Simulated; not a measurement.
# YLu2F: one candidate of a structure search, part 2 of 3

Where does this trial cell of YLu2F go when cell and atoms are let free?

DFT PBE, scalar-relativistic, plane waves, PAW. The steps go on from the part before.

### 3 A loose first relaxation

The input, input.yaml:

```yaml
crystal:
  lattice:
    - [3.89178177, 0.0, 0.0]
    - [0.0, 3.89178177, 0.0]
    - [0.0, 0.0, 5.50182321]
  atoms:
    - { symbol: "Y", position: [0.5, 0.5, 0.5] }
    - { symbol: Lu, position: [0.0, 0.0, 0.5] }
    - { symbol: Lu, position: [0.5, 0.5, 0.0] }
    - { symbol: F, position: [0.0, 0.0, 0.0] }
basis:
  ecutwfc: 420
kpoints:
  mp_grid: { grid: [4, 4, 4] }
hamiltonian:
  xc: pbe
scf:
  occupations: { method: gaussian, width: 0.1 }
  lower_state_search: "off"
output:
  forces: true
  stress: true
  eigenvalues: true
relax:
  adjacent_minimum: "off"
  f_tol: 0.04
  max_steps: 70
  cell: { stress_tol: 0.4 }
```

Launch:

```bash
dft run input.yaml --threads 1 --pin off --max-ram 2560MiB --backend cpu --events-out ev --progress --plain --runs-dir out
```

The program printed:

```text
Warning: RAYON_NUM_THREADS=1 ignored (pool sized by the plan → 1); use --threads N
Engine: dft, aarch64-unknown-linux-gnu
Pseudopotentials: kind: paw
Pseudopotential: Y, paw, valence charge 11, recommended cutoff 420 eV (normal), Y.paw
Pseudopotential: Lu, paw, valence charge 25, recommended cutoff 420 eV (normal), Lu.paw
Pseudopotential: F, paw, valence charge 7, recommended cutoff 420 eV (normal), F.paw
Functional definition: PBE
  parameter kappa = 0.804
  parameter beta = 0.06672455060314922
  exchange = pbe_x(kappa = kappa, mu = beta*pi^2/3)
  correlation = pbe_c(beta = beta)
Crystal: 4 atoms, lattice volume = 83.330 Å³
Basis set: ecut = 420 eV, 1659 PW (Γ), exchange–correlation on 54×54×80 points (8 copies of the dense FFT grid, shifted against one another)
Bands: 41, of which v1, the nominal top of the filled ones, is band 34 counted from 1 (33 counted from 0)
Symmetry: 16 space group operations
Space group: P4/mmm (ITA 123), of the structure as read, at distance tolerance 4.4e-5 Å
k-points: 18 of 64
Non-local potential: Y, projectors of the file, l = 0: 3, l = 1: 2, l = 2: 2, l = 3: 1
Non-local potential: Lu, projectors of the file, l = 0: 3, l = 1: 2, l = 2: 2, l = 3: 3
Non-local potential: F, projectors of the file, l = 0: 2, l = 1: 2, l = 2: 1
PAW form: soft (Blöchl's): semilocal exchange-correlation on the pseudo side does not see the compensation charge
PAW one-centre angular grid: Y, 590 points (default); XC on 64 Gauss nodes
PAW one-centre angular grid: Lu, 590 points (default); XC on 64 Gauss nodes
PAW one-centre angular grid: F, 110 points (default); XC on 64 Gauss nodes
Initial density: superposition of atomic densities (neutral atoms: chi_scale 0, normalization atom), corrected by the library's trained network
Initial wavefunctions: pseudopotential atomic-orbital guess
Functional: x = pbe(κ = 0.804, μ = 0.2195149727645171), c = pbe(β = 0.06672455060314922)
SCF iter   1: F=—  HF=-34119.375864 eV  |F-HF|=—  |Δ(HF+E_count)|=         —  Δρ=7.51e-3  dr2=4.43e-2  ethr=1.77e-3  ⟨swp⟩=6.6  Hψ=3314  notcnv=0
preconditioner: auto → Kerker (q_TF=auto, 2.637 Å⁻¹)  [metal: Δε(μ)=0.086 eV  Ē_g=13.500 eV  σ=0.100 eV  W_gap=0.39  n_scr=28 (ndim 8)  ℏωp=32.0 eV  f_vac=0.000  D(μ)=2.21/eV (n_scr^D=14)]
SCF iter   2: F=—  HF=-34119.365323 eV  |F-HF|=—  |Δ(HF+E_count)|=   1.05e-2  Δρ=4.05e-3  dr2=1.49e-2  ethr=6.52e-5  ⟨swp⟩=2.3  Hψ=1561  notcnv=0  defer=5
SCF iter   3: F=—  HF=-34119.363822 eV  |F-HF|=—  |Δ(HF+E_count)|=   1.50e-3  Δρ=1.96e-3  dr2=2.68e-3  ethr=2.19e-5  ⟨swp⟩=2.0  Hψ=1157  notcnv=0  defer=7
SCF iter   4: F=—  HF=-34119.362986 eV  |F-HF|=—  |Δ(HF+E_count)|=   8.35e-4  Δρ=8.65e-4  dr2=5.84e-4  ethr=3.93e-6  ⟨swp⟩=2.9  Hψ=1641  notcnv=0  defer=6
SCF iter   5: F=—  HF=-34119.362693 eV  |F-HF|=—  |Δ(HF+E_count)|=   2.94e-4  Δρ=4.47e-4  dr2=1.51e-4  ethr=8.59e-7  ⟨swp⟩=2.9  Hψ=1583  notcnv=0  defer=8
SCF iter   6: F=—  HF=-34119.362690 eV  |F-HF|=—  |Δ(HF+E_count)|=   3.15e-6  Δρ=1.55e-4  dr2=1.43e-5  ethr=2.22e-7  ⟨swp⟩=2.0  Hψ=1308  notcnv=0  defer=8
SCF iter   7: F=—  HF=-34119.362667 eV  |F-HF|=—  |Δ(HF+E_count)|=   2.22e-5  Δρ=4.58e-5  dr2=1.66e-6  ethr=2.11e-8  ⟨swp⟩=2.4  Hψ=1346  notcnv=0  defer=8
SCF iter   8: F=—  HF=-34119.362668 eV  |F-HF|=—  |Δ(HF+E_count)|=   8.54e-7  Δρ=2.81e-5  dr2=5.87e-7  ethr=2.44e-9  ⟨swp⟩=2.7  Hψ=1359  notcnv=0  defer=8
SCF iter   9: F=—  HF=-34119.362668 eV  |F-HF|=—  |Δ(HF+E_count)|=   2.56e-7  Δρ=1.73e-5  dr2=2.41e-7  ethr=8.63e-10  ⟨swp⟩=3.3  Hψ=1696  notcnv=0  defer=8
SCF iter  10: F=-34119.362668 eV  HF=-34119.362668 eV  |F-HF|=9.97e-9  |Δ(HF+E_count)|=   4.14e-7  Δρ=4.33e-6  dr2=3.08e-8  ethr=1.47e-10  ⟨swp⟩=13.8  Hψ=5015  notcnv=0
SCF 1 converged in 10 iterations: F = -34119.362668 eV  dr2 = 3.08e-8
relax step   1: F+E_penalty+E_count = -34119.36266796 eV  Δ(F+E_penalty+E_count) = +0.000e0 eV  max|allowed force component| = 8.184e-30 eV/Å  Δτ_max = 0.0000 Å  P = +13.112 GPa  Ω = 83.330 Å³  (10 SCF iters, dr2 threshold 1.00e-7 eV, accepted)
Crystal: 4 atoms, lattice volume = 93.519 Å³
Basis set: ecut = 420 eV, 1843 PW (Γ), exchange–correlation on 54×54×80 points (8 copies of the dense FFT grid, shifted against one another)
Initial density: handed on by an earlier stage of this run
Initial wavefunctions: those handed on with the density
SCF iter   1: F=—  HF=-34120.403755 eV  |F-HF|=—  |Δ(HF+E_count)|=         —  Δρ=2.97e-2  dr2=2.27e0  ethr=3.10e-3  ⟨swp⟩=10.8  Hψ=4301  notcnv=0
preconditioner: auto → Kerker (q_TF=auto, 2.587 Å⁻¹)  [metal: Δε(μ)=0.020 eV  Ē_g=13.500 eV  σ=0.100 eV  W_gap=0.11  n_scr=28 (ndim 8)  ℏωp=30.2 eV  f_vac=0.001  D(μ)=2.78/eV (n_scr^D=20)]
SCF iter   2: F=—  HF=-34120.069705 eV  |F-HF|=—  |Δ(HF+E_count)|=   3.34e-1  Δρ=1.24e-2  dr2=6.02e-1  ethr=3.10e-3  ⟨swp⟩=2.7  Hψ=1430  notcnv=0  defer=20
SCF iter   3: F=—  HF=-34119.961862 eV  |F-HF|=—  |Δ(HF+E_count)|=   1.08e-1  Δρ=6.33e-3  dr2=2.03e-1  ethr=8.86e-4  ⟨swp⟩=3.2  Hψ=1228  notcnv=0  defer=31
SCF iter   4: F=—  HF=-34119.913535 eV  |F-HF|=—  |Δ(HF+E_count)|=   4.83e-2  Δρ=3.09e-3  dr2=1.31e-2  ethr=2.98e-4  ⟨swp⟩=3.8  Hψ=1336  notcnv=0  defer=31
SCF iter   5: F=—  HF=-34119.910980 eV  |F-HF|=—  |Δ(HF+E_count)|=   2.55e-3  Δρ=2.25e-3  dr2=4.63e-3  ethr=1.93e-5  ⟨swp⟩=3.7  Hψ=1922  notcnv=0  defer=30
SCF iter   6: F=—  HF=-34119.910111 eV  |F-HF|=—  |Δ(HF+E_count)|=   8.69e-4  Δρ=1.06e-3  dr2=1.05e-3  ethr=6.80e-6  ⟨swp⟩=3.1  Hψ=1495  notcnv=0  defer=30
SCF iter   7: F=—  HF=-34119.910240 eV  |F-HF|=—  |Δ(HF+E_count)|=   1.29e-4  Δρ=2.60e-4  dr2=7.50e-5  ethr=1.54e-6  ⟨swp⟩=2.7  Hψ=1303  notcnv=0  defer=30
SCF iter   8: F=—  HF=-34119.910388 eV  |F-HF|=—  |Δ(HF+E_count)|=   1.48e-4  Δρ=1.83e-4  dr2=2.46e-5  ethr=1.10e-7  ⟨swp⟩=3.1  Hψ=1846  notcnv=0  defer=30
SCF iter   9: F=—  HF=-34119.910371 eV  |F-HF|=—  |Δ(HF+E_count)|=   1.67e-5  Δρ=6.08e-5  dr2=2.45e-6  ethr=3.62e-8  ⟨swp⟩=3.2  Hψ=1859  notcnv=0  defer=30
SCF iter  10: F=-34119.910370 eV  HF=-34119.910371 eV  |F-HF|=1.03e-7  |Δ(HF+E_count)|=   7.11e-7  Δρ=2.13e-5  dr2=3.65e-7  ethr=5.88e-10  ⟨swp⟩=14.8  Hψ=6304  notcnv=0
SCF 2 converged in 10 iterations: F = -34119.910370 eV  dr2 = 3.65e-7
relax step   2: F+E_penalty+E_count = -34119.91037047 eV  Δ(F+E_penalty+E_count) = -5.477e-1 eV  max|allowed force component| = 6.626e-29 eV/Å  Δτ_max = 0.0000 Å  P = +4.624 GPa  Ω = 93.519 Å³  energy of the carried Pulay correction = -1.171e-2 eV  (10 SCF iters, dr2 threshold 4.00e-7 eV, accepted)
Crystal: 4 atoms, lattice volume = 100.204 Å³
Basis set: ecut = 420 eV, 1939 PW (Γ), exchange–correlation on 54×54×80 points (8 copies of the dense FFT grid, shifted against one another)
iter 1 solved again at ethr=1.05e-3 eV; its pass at ethr=3.10e-3 eV (dr2=7.17e-1 eV) is discarded
SCF iter   1: F=—  HF=-34120.188854 eV  |F-HF|=—  |Δ(HF+E_count)|=         —  Δρ=1.71e-2  dr2=7.18e-1  ethr=1.05e-3  ⟨swp⟩=1.5  Hψ=5239  notcnv=0
preconditioner: auto → Resta (q_TF=auto, 2.558 Å⁻¹)  ε∞=5.8  [insulator: Δε(μ)=0.131 eV  Ē_g=13.361 eV  σ=0.100 eV  W_gap=0.58  n_scr=28 (ndim 8)  ℏωp=29.2 eV  f_vac=0.000  D(μ)=2.65/eV (n_scr^D=20)  ε∞_Penn≈5.8]
SCF iter   2: F=—  HF=-34120.056688 eV  |F-HF|=—  |Δ(HF+E_count)|=   1.32e-1  Δρ=9.04e-3  dr2=6.94e-2  ethr=1.05e-3  ⟨swp⟩=3.9  Hψ=1414  notcnv=0
preconditioner: auto → Kerker (q_TF=auto, 2.558 Å⁻¹)  [metal: Δε(μ)=0.083 eV  Ē_g=13.287 eV  σ=0.100 eV  W_gap=0.39  n_scr=28 (ndim 8)  ℏωp=29.2 eV  f_vac=0.000  D(μ)=3.02/eV (n_scr^D=20)]
SCF iter   3: F=—  HF=-34120.041797 eV  |F-HF|=—  |Δ(HF+E_count)|=   1.49e-2  Δρ=3.07e-3  dr2=3.89e-2  ethr=1.02e-4  ⟨swp⟩=3.1  Hψ=1916  notcnv=0  defer=13
SCF iter   4: F=—  HF=-34120.031021 eV  |F-HF|=—  |Δ(HF+E_count)|=   1.08e-2  Δρ=1.50e-3  dr2=3.53e-3  ethr=5.72e-5  ⟨swp⟩=2.3  Hψ=1153  notcnv=0  defer=13
SCF iter   5: F=—  HF=-34120.029645 eV  |F-HF|=—  |Δ(HF+E_count)|=   1.38e-3  Δρ=1.12e-3  dr2=1.59e-3  ethr=5.19e-6  ⟨swp⟩=3.1  Hψ=1687  notcnv=0  defer=17
SCF iter   6: F=—  HF=-34120.029622 eV  |F-HF|=—  |Δ(HF+E_count)|=   2.33e-5  Δρ=4.55e-4  dr2=1.85e-4  ethr=2.34e-6  ⟨swp⟩=2.9  Hψ=1546  notcnv=0  defer=18
SCF iter   7: F=—  HF=-34120.029938 eV  |F-HF|=—  |Δ(HF+E_count)|=   3.17e-4  Δρ=2.22e-4  dr2=4.12e-5  ethr=2.72e-7  ⟨swp⟩=3.3  Hψ=1824  notcnv=0  defer=18
SCF iter   8: F=—  HF=-34120.029920 eV  |F-HF|=—  |Δ(HF+E_count)|=   1.84e-5  Δρ=1.03e-4  dr2=8.33e-6  ethr=6.06e-8  ⟨swp⟩=3.1  Hψ=1906  notcnv=0  defer=18
SCF iter   9: F=—  HF=-34120.029918 eV  |F-HF|=—  |Δ(HF+E_count)|=   1.79e-6  Δρ=4.25e-5  dr2=1.56e-6  ethr=1.23e-8  ⟨swp⟩=3.1  Hψ=1724  notcnv=0  defer=18
SCF iter  10: F=-34120.029918 eV  HF=-34120.029918 eV  |F-HF|=5.75e-8  |Δ(HF+E_count)|=   5.33e-7  Δρ=1.36e-5  dr2=2.06e-7  ethr=5.88e-10  ⟨swp⟩=14.4  Hψ=5218  notcnv=0
SCF 3 converged in 10 iterations: F = -34120.029918 eV  dr2 = 2.06e-7
relax step   3: F+E_penalty+E_count = -34120.02991768 eV  Δ(F+E_penalty+E_count) = -1.195e-1 eV  max|allowed force component| = 3.396e-28 eV/Å  Δτ_max = 0.0000 Å  P = +0.960 GPa  Ω = 100.204 Å³  energy of the carried Pulay correction = -1.871e-2 eV  (10 SCF iters, dr2 threshold 4.00e-7 eV, accepted)
[... 14 lines left out ...]
relax step   4: F+E_penalty+E_count = -34120.03848426 eV  Δ(F+E_penalty+E_count) = -8.567e-3 eV  max|allowed force component| = 9.429e-30 eV/Å  Δτ_max = 0.0000 Å  P = -0.015 GPa  Ω = 102.264 Å³  energy of the carried Pulay correction = -2.078e-2 eV  (9 SCF iters, dr2 threshold 4.00e-7 eV, accepted)
[... 15 lines left out ...]
relax step   5: F+E_penalty+E_count = -34120.10869826 eV  Δ(F+E_penalty+E_count) = -7.021e-2 eV  max|allowed force component| = 2.840e-29 eV/Å  Δτ_max = 0.0000 Å  P = +0.923 GPa  Ω = 102.264 Å³  stress off target by 1.56e0 GPa  SCF on the basis re-selected at this cell (its energy is not comparable with the rows above)  (10 SCF iters)
[... 15 lines left out ...]
relax step   6: F+E_penalty+E_count = -34120.11579824 eV  Δ(F+E_penalty+E_count) = -7.100e-3 eV  max|allowed force component| = 2.653e-29 eV/Å  Δτ_max = 0.0000 Å  P = +0.106 GPa  Ω = 104.455 Å³  energy of the carried Pulay correction = -2.185e-3 eV  (9 SCF iters, dr2 threshold 4.00e-7 eV, accepted)
[... 9 lines left out ...]
relax step   7: F+E_penalty+E_count = -34120.11811395 eV  Δ(F+E_penalty+E_count) = -2.316e-3 eV  max|allowed force component| = 1.962e-29 eV/Å  Δτ_max = 0.0000 Å  P = +0.115 GPa  Ω = 104.455 Å³  stress off target by 4.12e-1 GPa  SCF on the basis re-selected at this cell (its energy is not comparable with the rows above)  (6 SCF iters)
[... 12 lines left out ...]
relax step   8: F+E_penalty+E_count = -34120.11853969 eV  Δ(F+E_penalty+E_count) = -4.257e-4 eV  max|allowed force component| = 9.467e-28 eV/Å  Δτ_max = 0.0000 Å  P = +0.010 GPa  Ω = 104.796 Å³  energy of the carried Pulay correction = -3.128e-4 eV  (7 SCF iters, dr2 threshold 4.00e-7 eV, accepted)
iter 1 solved again at ethr=5.56e-7 eV; its pass at ethr=3.10e-3 eV (dr2=3.78e-4 eV) is discarded
SCF iter   1: F=—  HF=-34120.118793 eV  |F-HF|=—  |Δ(HF+E_count)|=         —  Δρ=3.71e-5  dr2=1.14e-7  ethr=5.56e-7  ⟨swp⟩=4.1  Hψ=5659  notcnv=0
eigensolver tolerance schedule: the retry pair's looser diagonalisation over-reported the residual by 3305.74 of it (diagonalisation noise at 1.46 of the residual, at the tolerance the schedule requests for it); recorded, not acted on — ethr = c·dr2/N_el stays at c = 1.0e-1
preconditioner: auto → Resta (q_TF=auto, 2.539 Å⁻¹)  ε∞=5.7  [insulator: Δε(μ)=0.140 eV  Ē_g=13.235 eV  σ=0.100 eV  W_gap=0.56  n_scr=28 (ndim 8)  ℏωp=28.6 eV  f_vac=0.000  D(μ)=3.01/eV (n_scr^D=20)  ε∞_Penn≈5.7]
SCF iter   2: F=—  HF=-34120.118754 eV  |F-HF|=—  |Δ(HF+E_count)|=   3.91e-5  Δρ=1.93e-5  dr2=4.18e-8  ethr=1.68e-10  ⟨swp⟩=3.9  Hψ=2342  notcnv=0
SCF iter   3: F=—  HF=-34120.118757 eV  |F-HF|=—  |Δ(HF+E_count)|=   2.12e-6  Δρ=6.04e-6  dr2=1.59e-8  ethr=6.15e-11  ⟨swp⟩=3.3  Hψ=1713  notcnv=0
SCF iter   4: F=-34120.118757 eV  HF=-34120.118757 eV  |F-HF|=4.80e-10  |Δ(HF+E_count)|=   1.18e-7  Δρ=1.36e-6  dr2=1.72e-9  ethr=3.76e-12  ⟨swp⟩=7.2  Hψ=5185  notcnv=0
SCF 9 converged in 4 iterations: F = -34120.118757 eV  dr2 = 1.72e-9
relax step   9: F+E_penalty+E_count = -34120.11875663 eV  Δ(F+E_penalty+E_count) = -2.169e-4 eV  max|allowed force component| = 9.395e-28 eV/Å  Δτ_max = 0.0000 Å  P = +0.012 GPa  Ω = 104.796 Å³  stress off target by 2.92e-2 GPa  SCF on the basis re-selected at this cell (its energy is not comparable with the rows above)  (4 SCF iters)
basis re-selected at this cell: Δ(F+E_penalty+E_count) = -2.169e-4 eV, ΔP = +0.002 GPa vs the last step (what re-selecting the basis moved, of the pressure what is left beyond the Pulay correction that the steps carried, after the strain that the cell walked since its last selection, with what the two solves' SCF thresholds leave and, on support functions, any second-order correction that the steps lacked; it is no measure of the basis error at this ecutwfc). This SCF's stress stands 2.92e-2 GPa from its target on what of the cell is left free (relax.cell.stress_tol is 4.00e-1 GPa) and its largest allowed force component is 9.39e-28 eV/Å (relax.f_tol is 4.00e-2 eV/Å): within both
SCF converged after 4 iterations
Free energy (F): -34120.118757 eV
Harris-Foulkes:  -34120.118757 eV  (|F-HF|=4.80e-10)
Internal energy: -34120.103718 eV  (E = F + TS)
E sigma→0 (E₀):  -34120.111238 eV
Entropy (-TS):   -0.015038 eV (-3.760 meV/atom)
Fermi energy:    10.860391 eV
--- Per-component energies (eV) ---
  E_band       = -289.440619
  E_kinetic    = 1343.901887
  E_local      = -15781.169058  (includes V_loc(G=0)·N_el)
  E_nonlocal   = 1280.828350
  E_hartree    = 6548.072857
  E_xc         = -687.306330
  E_vxc        = -815.066016  (∫ρ·V_xc dr)
  E_paw        = -17774.575479  (= ΣΔE_a)
  E_vpaw       = 585.915622  (= ΣTr[D̂ρ^β])
  E_aug_tail   = 0.002113  (compensation charges beyond the density's cutoff)
  E_ewald      = -9049.858058
  E_smearing   = -0.015038  (= −TS)
  E_closure    = 0.000000  (closes the sum)
  Σ components = -34120.118757   (vs F -34120.118757, Δ=0.00e0)
--- Forces (eV/Å), atoms counted from 1 ---
  atom   1  Y      0.00000000    -0.00000000     0.00000000
  atom   2  Lu     0.00000000     0.00000000     0.00000000
  atom   3  Lu    -0.00000000     0.00000000     0.00000000
  atom   4  F     -0.00000000     0.00000000     0.00000000
  max |Σ_I F_I| component: 1.57e-27 eV/Å
--- Stress (GPa, compression-positive) ---
        0.002641       0.000000       0.000000
        0.000000       0.002641      -0.000000
        0.000000      -0.000000       0.029243
  P = ⅓ Tr σ = 0.0115 GPa (0.115 kbar)
--- Band table (eV; the first three rows and the last of 18) ---
  k-point 0: bands = ["-46.7720", "-45.6652", "-31.0776", "-17.4050", "-17.4050", "-17.3216", "-16.4439", "-16.4439", "-16.3117", "-12.4306", "-11.1500", "-11.1434", "-11.1434", "4.4869", "4.4869", "4.5319", "4.5342", "4.5423", "4.5423", "4.5449", "5.5324", "5.5324", "5.5549", "5.5554", "5.5797", "5.5814", "5.5814", "5.9202", "5.9528", "5.9528", "6.3504", "8.7326", "9.3608", "10.3947", "11.0318", "11.0318", "11.4310", "11.7235", "12.0359", "13.9637", "14.4546"]
  k-point 1: bands = ["-46.7720", "-45.6652", "-31.0780", "-17.4048", "-17.4048", "-17.3100", "-16.4440", "-16.4440", "-16.3138", "-12.4272", "-11.1776", "-11.1438", "-11.1438", "4.4869", "4.4869", "4.5273", "4.5339", "4.5409", "4.5409", "4.5448", "5.5325", "5.5325", "5.5402", "5.5554", "5.5794", "5.5855", "5.5855", "5.6764", "5.9410", "5.9410", "6.8716", "8.7794", "9.0950", "10.4050", "11.2906", "11.3496", "11.3496", "11.5644", "12.4371", "13.8552", "13.8552"]
  k-point 2: bands = ["-46.7720", "-45.6652", "-31.0783", "-17.4046", "-17.4046", "-17.2983", "-16.4441", "-16.4441", "-16.3160", "-12.4239", "-11.2052", "-11.1442", "-11.1442", "4.4868", "4.4868", "4.5228", "4.5336", "4.5396", "4.5396", "4.5448", "5.4943", "5.5327", "5.5327", "5.5553", "5.5792", "5.5812", "5.5898", "5.5898", "5.9294", "5.9294", "7.4460", "8.5881", "8.8297", "10.4154", "11.4105", "11.5686", "11.9374", "11.9374", "12.5203", "12.8930", "12.8930"]
  k-point 17: bands = ["-46.7708", "-45.6632", "-31.0731", "-17.4350", "-17.4350", "-17.2923", "-16.5164", "-16.5164", "-16.3043", "-12.4083", "-11.1970", "-11.1602", "-11.1602", "4.5128", "4.5128", "4.5277", "4.5278", "4.5278", "4.5344", "4.5441", "5.5187", "5.5187", "5.5523", "5.5824", "5.5824", "5.5890", "5.5937", "5.6007", "5.6007", "5.8755", "9.9803", "10.1585", "10.1585", "10.7550", "10.9823", "10.9823", "11.5694", "12.5814", "12.6210", "14.2418", "14.4353"]
--- Relaxed structure (6 steps of the walk, 6 accepted, 3 SCFs on fresh bases) ---
  F+E_penalty+E_count = -34120.11875663 eV   max|allowed force component| = 9.395e-28 eV/Å   (the final SCF, on the basis selected at the relaxed cell)
  cell:  # Å, volume = 104.7964 Å³
    - [4.124587409819034, -8.580075433811798e-34, 0.0]
    - [-8.580075433811798e-34, 4.124587409819034, 0.0]
    - [0.0, 0.0, 6.160064909120551]
  atoms:
    - { symbol: Y, position: [0.5, 0.5, 0.5000000000000001] }
    - { symbol: Lu, position: [-2.967159833908113e-34, -1.887075139815601e-37, 0.5000000000000001] }
    - { symbol: Lu, position: [0.5, 0.5, 0.0] }
    - { symbol: F, position: [9.529689340678793e-35, 5.783931318246867e-37, 0.0] }
```

Run time: 74 s. Hardware: 1 thread of Arm Neoverse V1, shared host; peak memory 0.42 GiB.

Relaxation path:

| step | E - E(step 1) (eV/cell) | largest force component (eV/Å) | pressure (GPa) | volume (Å³) |
| --- | --- | --- | --- | --- |
| 1 | 0.0000 | 0.0000 | 13.11 | 83.33 |
| 2 | -0.5477 | 0.0000 | 4.62 | 93.52 |
| 3 | -0.6672 | 0.0000 | 0.96 | 100.20 |
| 4 | -0.6758 | 0.0000 | -0.01 | 102.26 |
| 5 | -0.7460 | 0.0000 | 0.92 | 102.26 |
| 6 | -0.7531 | 0.0000 | 0.11 | 104.46 |
| 7 | -0.7554 | 0.0000 | 0.12 | 104.46 |
| 8 | -0.7559 | 0.0000 | 0.01 | 104.80 |
| 9 | -0.7561 | 0.0000 | 0.01 | 104.80 |

Step 1 is the start. Steps 5, 7, 9 each repeat the geometry before them on a plane-wave basis chosen anew, so the energy can jump there without any move.

|  | before | after | change |
| --- | --- | --- | --- |
| a (Å) | 3.892 | 4.125 | +6.0 % |
| b (Å) | 3.892 | 4.125 | +6.0 % |
| c (Å) | 5.502 | 6.160 | +12.0 % |
| volume (Å³/atom) | 20.83 | 26.20 | +25.8 % |
| shortest distance (Å) | 2.751 | 2.917 | +6.0 % |
| space group (0.01 Å) | P4/mmm | P4/mmm | same |

Forces and stress were held to the start's 16 operations: a distortion of lower symmetry was not tested.

[end of part 2 of 3]
